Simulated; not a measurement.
# BaTiO3 (P1): a run that goes wrong, beside a sound one

Two runs on BaTiO3: the first has a flaw, the second is sound.

Program: an electronic-structure code. These are calculated values, not measurements. Logs are shortened: lines on timing, memory, paths and dates and some standing lists are left out, and cuts for length are marked.

## (1) The undisturbed crystal

The typed cell holds 10 atoms: a = 4.000 Å, b = 4.018 Å, c = 8.000 Å, α = 90.00°, β = 90.00°, γ = 90.00°.

## (2) A run with an altered input

Contents of input.yaml:

```yaml
crystal:
  lattice:
    - [-3.9998, 0.0, 0.0]
    - [0.0, 0.0, -4.018]
    - [0.0, -7.9996, 0.0]
  atoms:
    - { symbol: Ba, position: [0.00144355, 0.02304186, 0.50759263], spin: 2.0 }
    - { symbol: Ba, position: [0.99855645, 0.97695814, 0.99240737] }
    - { symbol: Ti, position: [0.48032989, 0.56318885, 0.23579995] }
    - { symbol: Ti, position: [0.51967011, 0.47281115, 0.76420005] }
    - { symbol: O, position: [0.49380053, 0.96597287, 0.25815002] }
    - { symbol: O, position: [0.50619947, 0.00202713, 0.74184998] }
    - { symbol: O, position: [0.50761037, 0.49933203, 0.50744356] }
    - { symbol: O, position: [0.49238963, 0.47066797, 0.99255644] }
    - { symbol: O, position: [0.0152243, 0.48840562, 0.27113375] }
    - { symbol: O, position: [0.9847757, 0.48159438, 0.72886625] }
hamiltonian:
  xc: lda
  pseudopotentials: { kind: paw }
kpoints:
  mp_grid: { grid: [7, 7, 4] }
scf:
  occupations: { method: fermi_dirac, width: 0.05 }
  n_extra_bands: 25
  max_iter: 60
output:
  forces: true
  stress: true
  eigenvalues: true
  dos: { projected: true, de: 0.05, nscf_kmesh: { grid: [11, 11, 6] } }
```

Potentials or basis: built-in PAW.

The run is started by

```console
> dft run input.yaml --threads 4 --pin off --max-ram 11264MiB --backend cpu --events-out ev --progress --plain --runs-dir out
```

The log of the run:

```text
Error: inconsistent input (magnetization.spin_polarized): false but per-atom `spin:`, `per_species`, `initial_magnetization`, `magnetic_field`, or `spin_locking` is set
```

Wall time 0.03 s (4 threads of Arm Neoverse V1, shared host); peak memory 0.031 GiB.

The input was rejected before any iteration. The fault, put in on purpose: a moment without spin polarisation (magnetization = left out; crystal.atoms[0].spin = 2).

## (3) Projected density of states, LDA (a zone-boundary wave of random shape, sigma 0.1 Å)

Edit input.yaml of step 2 so:

```diff
@@ -6,3 +6,3 @@
   atoms:
-    - { symbol: Ba, position: [0.00144355, 0.02304186, 0.50759263], spin: 2.0 }
+    - { symbol: Ba, position: [0.00144355, 0.02304186, 0.50759263] }
     - { symbol: Ba, position: [0.99855645, 0.97695814, 0.99240737] }
@@ -24,3 +24,2 @@
   n_extra_bands: 25
-  max_iter: 60
 output:
```

Potentials or basis: built-in PAW.

The run is started by

```console
> dft run input.yaml --threads 4 --pin off --max-ram 11264MiB --backend cpu --events-out ev --progress --plain --runs-dir out
```

Run time: 2.2 min. Hardware: 4 threads of Arm Neoverse V1, shared host; peak memory 1.6 GiB.

It converged, with:

```yaml
Free_energy: -19807.2394 eV
Pressure: -1.1 GPa
Largest_force: 6.426 eV/Å
Band_gap_on_the_k_mesh: 1.32 eV, indirect (least direct gap 1.48 eV)
```

Forces in eV/Å, atoms in the order of the input:
```
Ba  -0.013  0.407  0.515
Ba  -0.047  0.151 -0.608
Ti   0.044 -3.815  5.171
Ti  -0.132  5.412  0.045
O   -0.314  1.052 -3.749
O    0.302 -1.650  0.181
O    0.275  0.477 -0.041
O   -0.055 -1.758 -0.605
O    0.218  2.167 -0.408
O   -0.278 -2.444 -0.502
```

Stress tensor (GPa, compression positive):
```
-4.86  0.60 -0.27
 0.60 -3.54  1.19
-0.27  1.19  5.12
```

Levels at points of the mesh, in eV from the valence-band top:
```
            k point  band 36  band 37  band 38  band 39  band 40  band 41  band 42  band 43  band 44  band 45
 (0.00, 0.00, 0.00)    -1.81    -1.62    -0.76    -0.43    -0.16     1.32     1.51     1.79     2.75     3.21
(0.00, 0.00, -0.50)    -1.87    -1.70    -1.31    -0.50    -0.27     1.37     1.92     2.18     2.76     2.87
```

States per cell in windows of 1 eV (zero at the valence-band top; states under -8 eV left out):
```tsv
from (eV)	total	O 2p	Ti 3d	Ba 6s	O 2s	Ti 4s	Ba 5p
-8.0	0.00	0.00	0.00	0.00	0.00	0.00	0.00
-7.0	0.00	0.00	0.00	0.00	0.00	0.00	0.00
-6.0	1.52	1.10	0.25	0.02	0.01	0.09	0.01
-5.0	7.91	5.70	1.54	0.11	0.05	0.17	0.14
-4.0	9.47	7.28	1.41	0.04	0.06	0.05	0.35
-3.0	6.69	5.61	0.58	0.04	0.04	0.01	0.17
-2.0	6.17	5.52	0.29	0.02	0.04	0.02	0.13
-1.0	4.19	3.79	0.16	0.02	0.03	0.01	0.06
0.0	0.06	0.05	0.00	0.00	0.00	0.00	0.00
1.0	1.00	0.10	0.84	0.00	0.00	0.00	0.00
2.0	5.24	0.88	4.03	0.03	0.04	0.01	0.01
3.0	6.16	1.21	4.37	0.06	0.07	0.02	0.01
4.0	3.74	0.51	2.05	0.03	0.24	0.03	0.00
5.0	4.84	0.77	1.64	0.10	0.17	0.14	0.01
6.0	5.78	0.76	1.17	0.38	0.16	0.23	0.02
7.0	5.59	0.33	0.42	0.28	0.11	0.13	0.01
```

Caveat: odd divisions of the mesh miss points on the zone boundary, where band edges often lie, so the gap on the mesh can be too wide; the pressure holds a Pulay correction of +0.8 GPa for the finite cutoff; spin-orbit coupling is left out, which moves the levels of the heavy elements; the PAW data sets come from PBE, with cores solved anew for the run's functional, which leaves a small shift of forces and pressure; forces of over 1 eV/Å show positions far from the minimum, so gaps and moduli don't describe the material at rest; the density of states is complete only up to the lowest level of the last band computed. A k mesh can miss the band edges.
